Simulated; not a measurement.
# B₂H₄SO: Born-Oppenheimer dynamics

Aim: follow B₂H₄SO for 50 steps with a Langevin thermostat (1500 K) and see how far bonds stretch and how energy moves between motion and potential.

Program: an electronic-structure code, Gaussian basis. Level of theory: r2SCAN/def2-SVP with D4 dispersion. These are calculated values, not measurements.

### Step 1. Structure used throughout

The geometry comes from an earlier relaxation with PBE0-D4/def2-TZVP; it is a stationary point, not always the lowest conformer.

SMILES `OBBS`, 8 atoms, charge 0, spin multiplicity 1.

Atoms are counted from 1 here; the program's logs count them from 0.

Bond lengths: O1–B2 1.356 Å, O1–H5 0.961 Å, B2–B3 1.686 Å, B2–H6 1.210 Å, B3–S4 1.771 Å, B3–H7 1.196 Å, S4–H8 1.345 Å. Angles: B2–O1–H5 113.4°, O1–B2–B3 120.7°, O1–B2–H6 118.5°, B3–B2–H6 120.8°, B2–B3–S4 119.9°, B2–B3–H7 122.0°, S4–B3–H7 118.0°, B3–S4–H8 100.3°.

### Step 2. Dynamics

The input, in.yaml:

```yaml
crystal:
  periodic: [false, false, false]
  atoms:
    - {symbol: O, position_ang: [-1.438360, -1.000560, 0.781621]}
    - {symbol: B, position_ang: [-0.950467, -0.044417, -0.046971]}
    - {symbol: B, position_ang: [0.659872, 0.445216, 0.058126]}
    - {symbol: S, position_ang: [1.915457, -0.456869, -0.805180]}
    - {symbol: H, position_ang: [-2.372536, -1.180609, 0.647506]}
    - {symbol: H, position_ang: [-1.703027, 0.465828, -0.845110]}
    - {symbol: H, position_ang: [0.986828, 1.424767, 0.662288]}
    - {symbol: H, position_ang: [2.994432, 0.289542, -0.507980]}
basis:
  gaussian: {orbitals: def2-SVP}
hamiltonian: {xc: {name: r2SCAN}, dispersion: d4}
md: {timestep: 0.5 fs, n_steps: 50, ensemble: nvt_langevin, temperature: 1500, initial_velocities: maxwell_boltzmann, friction: 0.01, seed: 211}
```

The run is started by

```sh
$ dft run in.yaml --threads 2 --pin off --events-out ev --progress --plain --max-ram 4352MiB
```

The program printed:

```text
Functional definition: r2SCAN
  name "r2SCAN"
  cite "Furness, Kaplan, Ning, Perdew & Sun, J. Phys. Chem. Lett. 11, 8208 (2020) doi:10.1021/acs.jpclett.0c02405"
  cite "Furness, Kaplan, Ning, Perdew & Sun, J. Phys. Chem. Lett. 11, 9248 (2020) doi:10.1021/acs.jpclett.0c03077"
  parent r2scan
  parameter k0 = 0.174
  parameter k1 = 0.065
  parameter a1 = 4.9479
  exchange = r2scan_x(k0 = k0, k1 = k1, a1 = a1)
  correlation = r2scan_c
888 factors; their error is unknown
mean field evaluation 1: about -14287.2921 eV, gradient 4.8e1 eV
mean field evaluation 2: about -14277.7198 eV, gradient 8.3e1 eV
mean field evaluation 4: about -14292.5832 eV, gradient 6.2e0 eV
mean field evaluation 8: about -14292.7012 eV, gradient 7.6e-2 eV
mean field evaluation 16: about -14292.6654 eV, gradient 3.9e-5 eV
mean field -14292.66538439 eV, -525.2457649599 hartree, gradient 3.9e-5 eV, S^2 0.000000; 0 other end points of the search recorded, 0 dependent functions left out
the calculation of the forces begins
reference -14292.66539362 eV, -525.2457652990 hartree; 19, 19 occupied and 61, 61 virtual orbitals, 888 factors
md step     0: t =     0.00 fs  T =  1312.5 K  F+E_penalty+E_count = -14292.69776215 eV  E_kin = 1.357230 eV  (26 SCF iters)
these checks for a lower state are left out or cut short: starts, cluster_reference, orbital_swaps, neighbouring_geometries, increment
888 factors; their error is unknown
mean field -14292.64528703 eV, -525.2450263954 hartree, gradient 1.4e-5 eV, S^2 0.000000; 0 other end points of the search recorded, 0 dependent functions left out
the calculation of the forces begins
reference -14292.64529629 eV, -525.2450267356 hartree; 19, 19 occupied and 61, 61 virtual orbitals, 888 factors
md step     1: t =     0.50 fs  T =  1222.7 K  F+E_penalty+E_count = -14292.67766144 eV  E_kin = 1.264405 eV  (30 SCF iters, 3 dispersion substeps)
these checks for a lower state are left out or cut short: starts, cluster_reference, orbital_swaps, neighbouring_geometries, increment
888 factors; their error is unknown
mean field -14292.57714954 eV, -525.2425223889 hartree, gradient 1.5e-5 eV, S^2 0.000000; 0 other end points of the search recorded, 0 dependent functions left out
the calculation of the forces begins
reference -14292.57715882 eV, -525.2425227298 hartree; 19, 19 occupied and 61, 61 virtual orbitals, 888 factors
md step     2: t =     1.00 fs  T =  1154.6 K  F+E_penalty+E_count = -14292.60952784 eV  E_kin = 1.193984 eV  (29 SCF iters, 3 dispersion substeps)
[... from here on, the SCF cycles and remarks between the steps are left out ...]
md step     3: t =     1.50 fs  T =   961.5 K  F+E_penalty+E_count = -14292.50918744 eV  E_kin = 0.994297 eV  (29 SCF iters, 3 dispersion substeps)
md step     4: t =     2.00 fs  T =   884.8 K  F+E_penalty+E_count = -14292.39569386 eV  E_kin = 0.914953 eV  (29 SCF iters, 3 dispersion substeps)
md step     5: t =     2.50 fs  T =   758.8 K  F+E_penalty+E_count = -14292.28538287 eV  E_kin = 0.784617 eV  (29 SCF iters, 3 dispersion substeps)
md step     6: t =     3.00 fs  T =   663.5 K  F+E_penalty+E_count = -14292.19403915 eV  E_kin = 0.686128 eV  (28 SCF iters, 3 dispersion substeps)
md step     7: t =     3.50 fs  T =   618.5 K  F+E_penalty+E_count = -14292.12176315 eV  E_kin = 0.639594 eV  (30 SCF iters, 3 dispersion substeps)
md step     8: t =     4.00 fs  T =   581.6 K  F+E_penalty+E_count = -14292.06943706 eV  E_kin = 0.601449 eV  (31 SCF iters, 3 dispersion substeps)
md step     9: t =     4.50 fs  T =   585.2 K  F+E_penalty+E_count = -14292.03311957 eV  E_kin = 0.605098 eV  (32 SCF iters, 3 dispersion substeps)
md step    10: t =     5.00 fs  T =   598.9 K  F+E_penalty+E_count = -14292.00494149 eV  E_kin = 0.619281 eV  (31 SCF iters, 3 dispersion substeps)
md step    11: t =     5.50 fs  T =   569.1 K  F+E_penalty+E_count = -14291.97396740 eV  E_kin = 0.588513 eV  (31 SCF iters, 3 dispersion substeps)
md step    12: t =     6.00 fs  T =   521.0 K  F+E_penalty+E_count = -14291.92236277 eV  E_kin = 0.538781 eV  (30 SCF iters, 3 dispersion substeps)
md step    13: t =     6.50 fs  T =   485.4 K  F+E_penalty+E_count = -14291.83775618 eV  E_kin = 0.501979 eV  (31 SCF iters, 3 dispersion substeps)
md step    14: t =     7.00 fs  T =   419.7 K  F+E_penalty+E_count = -14291.73383422 eV  E_kin = 0.433991 eV  (31 SCF iters, 3 dispersion substeps)
md step    15: t =     7.50 fs  T =   357.4 K  F+E_penalty+E_count = -14291.64946112 eV  E_kin = 0.369588 eV  (32 SCF iters, 3 dispersion substeps)
md step    16: t =     8.00 fs  T =   377.3 K  F+E_penalty+E_count = -14291.62962493 eV  E_kin = 0.390180 eV  (31 SCF iters, 3 dispersion substeps)
md step    17: t =     8.50 fs  T =   425.0 K  F+E_penalty+E_count = -14291.68348422 eV  E_kin = 0.439471 eV  (28 SCF iters, 3 dispersion substeps)
md step    18: t =     9.00 fs  T =   533.6 K  F+E_penalty+E_count = -14291.77324735 eV  E_kin = 0.551771 eV  (30 SCF iters, 3 dispersion substeps)
md step    19: t =     9.50 fs  T =   579.8 K  F+E_penalty+E_count = -14291.84637207 eV  E_kin = 0.599593 eV  (30 SCF iters, 3 dispersion substeps)
md step    20: t =    10.00 fs  T =   611.6 K  F+E_penalty+E_count = -14291.87563329 eV  E_kin = 0.632435 eV  (29 SCF iters, 3 dispersion substeps)
md step    21: t =    10.50 fs  T =   550.4 K  F+E_penalty+E_count = -14291.86663936 eV  E_kin = 0.569184 eV  (30 SCF iters, 3 dispersion substeps)
md step    22: t =    11.00 fs  T =   590.9 K  F+E_penalty+E_count = -14291.84695252 eV  E_kin = 0.610994 eV  (32 SCF iters, 3 dispersion substeps)
md step    23: t =    11.50 fs  T =   580.4 K  F+E_penalty+E_count = -14291.83015667 eV  E_kin = 0.600179 eV  (32 SCF iters, 3 dispersion substeps)
md step    24: t =    12.00 fs  T =   594.6 K  F+E_penalty+E_count = -14291.83055765 eV  E_kin = 0.614835 eV  (31 SCF iters, 3 dispersion substeps)
md step    25: t =    12.50 fs  T =   665.7 K  F+E_penalty+E_count = -14291.85775752 eV  E_kin = 0.688404 eV  (31 SCF iters, 3 dispersion substeps)
md step    26: t =    13.00 fs  T =   699.2 K  F+E_penalty+E_count = -14291.91452083 eV  E_kin = 0.722986 eV  (31 SCF iters, 3 dispersion substeps)
md step    27: t =    13.50 fs  T =   812.5 K  F+E_penalty+E_count = -14292.00075956 eV  E_kin = 0.840215 eV  (32 SCF iters, 3 dispersion substeps)
md step    28: t =    14.00 fs  T =   957.1 K  F+E_penalty+E_count = -14292.10339728 eV  E_kin = 0.989747 eV  (32 SCF iters, 3 dispersion substeps)
md step    29: t =    14.50 fs  T =  1063.5 K  F+E_penalty+E_count = -14292.20162560 eV  E_kin = 1.099750 eV  (30 SCF iters, 3 dispersion substeps)
md step    30: t =    15.00 fs  T =  1192.7 K  F+E_penalty+E_count = -14292.27369557 eV  E_kin = 1.233344 eV  (31 SCF iters, 3 dispersion substeps)
md step    31: t =    15.50 fs  T =  1163.3 K  F+E_penalty+E_count = -14292.30711955 eV  E_kin = 1.202934 eV  (30 SCF iters, 3 dispersion substeps)
md step    32: t =    16.00 fs  T =  1255.4 K  F+E_penalty+E_count = -14292.30062484 eV  E_kin = 1.298140 eV  (30 SCF iters, 3 dispersion substeps)
md step    33: t =    16.50 fs  T =  1339.7 K  F+E_penalty+E_count = -14292.26710092 eV  E_kin = 1.385322 eV  (29 SCF iters, 3 dispersion substeps)
md step    34: t =    17.00 fs  T =  1299.8 K  F+E_penalty+E_count = -14292.22392971 eV  E_kin = 1.344082 eV  (28 SCF iters, 3 dispersion substeps)
md step    35: t =    17.50 fs  T =  1302.2 K  F+E_penalty+E_count = -14292.18776700 eV  E_kin = 1.346595 eV  (29 SCF iters, 3 dispersion substeps)
md step    36: t =    18.00 fs  T =  1224.0 K  F+E_penalty+E_count = -14292.17594781 eV  E_kin = 1.265698 eV  (29 SCF iters, 3 dispersion substeps)
md step    37: t =    18.50 fs  T =  1239.2 K  F+E_penalty+E_count = -14292.16596483 eV  E_kin = 1.281433 eV  (30 SCF iters, 3 dispersion substeps)
md step    38: t =    19.00 fs  T =  1217.3 K  F+E_penalty+E_count = -14292.13011256 eV  E_kin = 1.258802 eV  (29 SCF iters, 3 dispersion substeps)
md step    39: t =    19.50 fs  T =  1205.8 K  F+E_penalty+E_count = -14292.06130778 eV  E_kin = 1.246937 eV  (30 SCF iters, 3 dispersion substeps)
md step    40: t =    20.00 fs  T =  1179.9 K  F+E_penalty+E_count = -14291.96916895 eV  E_kin = 1.220136 eV  (28 SCF iters, 3 dispersion substeps)
md step    41: t =    20.50 fs  T =  1056.1 K  F+E_penalty+E_count = -14291.87414002 eV  E_kin = 1.092129 eV  (30 SCF iters, 3 dispersion substeps)
md step    42: t =    21.00 fs  T =  1029.8 K  F+E_penalty+E_count = -14291.79107195 eV  E_kin = 1.064874 eV  (30 SCF iters, 3 dispersion substeps)
md step    43: t =    21.50 fs  T =  1069.1 K  F+E_penalty+E_count = -14291.73834582 eV  E_kin = 1.105499 eV  (31 SCF iters, 3 dispersion substeps)
md step    44: t =    22.00 fs  T =  1049.7 K  F+E_penalty+E_count = -14291.71799578 eV  E_kin = 1.085459 eV  (30 SCF iters, 3 dispersion substeps)
md step    45: t =    22.50 fs  T =   941.5 K  F+E_penalty+E_count = -14291.71990537 eV  E_kin = 0.973535 eV  (30 SCF iters, 3 dispersion substeps)
md step    46: t =    23.00 fs  T =   957.5 K  F+E_penalty+E_count = -14291.72615083 eV  E_kin = 0.990149 eV  (30 SCF iters, 3 dispersion substeps)
md step    47: t =    23.50 fs  T =   936.6 K  F+E_penalty+E_count = -14291.70209491 eV  E_kin = 0.968562 eV  (29 SCF iters, 3 dispersion substeps)
md step    48: t =    24.00 fs  T =   819.2 K  F+E_penalty+E_count = -14291.63295044 eV  E_kin = 0.847108 eV  (29 SCF iters, 3 dispersion substeps)
md step    49: t =    24.50 fs  T =   683.1 K  F+E_penalty+E_count = -14291.54841802 eV  E_kin = 0.706348 eV  (28 SCF iters, 3 dispersion substeps)
these checks for a lower state are left out or cut short: starts, cluster_reference, orbital_swaps, neighbouring_geometries, increment
888 factors; their error is unknown
mean field -14291.46359666 eV, -525.2016000752 hartree, gradient 2.5e-5 eV, S^2 0.000000; 0 other end points of the search recorded, 0 dependent functions left out
the calculation of the forces begins
reference -14291.46360610 eV, -525.2016004223 hartree; 19, 19 occupied and 61, 61 virtual orbitals, 888 factors
888 factors; their error is unknown
mean field evaluation 416: about -14291.4636 eV, gradient 4.1e-5 eV
mean field -14291.46359666 eV, -525.2016000752 hartree, gradient 2.5e-5 eV, S^2 0.000000; 1 other end points of the search recorded, 0 dependent functions left out
the calculation of the forces begins
reference -14291.46360610 eV, -525.2016004223 hartree; 19, 19 occupied and 61, 61 virtual orbitals, 888 factors
md step    50: t =    25.00 fs  T =   661.3 K  F+E_penalty+E_count = -14291.49651420 eV  E_kin = 0.683846 eV  (26 SCF iters, 3 dispersion substeps)
Total energy: -14291.49652364 eV, -525.2028101196 hartree
Atom 0 at    -1.328494    -0.857545     0.839057 Å, force     4.660544     1.090575     2.173732 eV/Å
Atom 1 at    -0.899272     0.028730     0.009743 Å, force    -0.557599     1.900357    -2.992353 eV/Å
Atom 2 at     0.705064     0.703009     0.083734 Å, force    -1.576393    -2.054305     0.119358 eV/Å
Atom 3 at     1.812302    -0.473378    -0.815633 Å, force     0.378649     2.486212     0.829548 eV/Å
Atom 4 at    -1.990289    -1.397435     1.051458 Å, force    -4.515506    -2.979086     0.514787 eV/Å
Atom 5 at    -1.744071     0.218282    -0.931997 Å, force     0.833245     0.433959     0.259680 eV/Å
Atom 6 at     0.960951     1.594916     0.859423 Å, force     0.640461     0.190175    -0.554896 eV/Å
Atom 7 at     2.784880     0.493469    -0.618508 Å, force     0.136598    -1.067888    -0.349856 eV/Å
Dipole moment:    -0.076159    -0.101280     0.196259 e Å
```

Wall time 84 s (2 threads of Arm Neoverse V2, shared host).

### Step 3. Frames and traces

One row in 4; energies are counted from the first frame:

| time (fs) | T (K) | potential (meV) | O1–H5 (Å) |
| --- | --- | --- | --- |
| 0.0 | 1312 | 0.0 | 0.961 |
| 2.0 | 885 | 302.1 | 1.038 |
| 4.0 | 582 | 628.3 | 1.050 |
| 6.0 | 521 | 775.4 | 0.969 |
| 8.0 | 377 | 1068.1 | 0.901 |
| 10.0 | 612 | 822.1 | 0.991 |
| 12.0 | 595 | 867.2 | 1.075 |
| 14.0 | 957 | 594.4 | 1.045 |
| 16.0 | 1255 | 397.1 | 0.944 |
| 18.0 | 1224 | 521.8 | 0.922 |
| 20.0 | 1180 | 728.6 | 1.009 |
| 22.0 | 1050 | 979.8 | 1.019 |
| 24.0 | 819 | 1064.8 | 0.911 |

Positions (Å) and forces (eV/Å) at 25.0 fs:

```xyz
8

O    -1.328   -0.858    0.839    4.661    1.091    2.174
B    -0.899    0.029    0.010   -0.558    1.900   -2.992
B     0.705    0.703    0.084   -1.576   -2.054    0.119
S     1.812   -0.473   -0.816    0.379    2.486    0.830
H    -1.990   -1.397    1.051   -4.516   -2.979    0.515
H    -1.744    0.218   -0.932    0.833    0.434    0.260
H     0.961    1.595    0.859    0.640    0.190   -0.555
H     2.785    0.493   -0.619    0.137   -1.068   -0.350
```

### Step 4. Outcome

| quantity | value |
| --- | --- |
| length | 50 steps of 0.5 fs |
| temperature, first and last frame | 1312, 661 K |
| temperature, second half | mean 1039 K, from 661 to 1340 K |
| swing of the potential | 1201 meV |
| range of O1–H5 | 0.880 to 1.080 Å |

**Reading.** The temperature starts at 1312 K and ranges from 357 to 1340 K; in so small a system it swings widely. The first value differs from the one set because the log counts other degrees of freedom than the draw of velocities did. O1–H5 swings most, by 0.20 Å; no bond breaks. A run of 25 fs gives no averages.
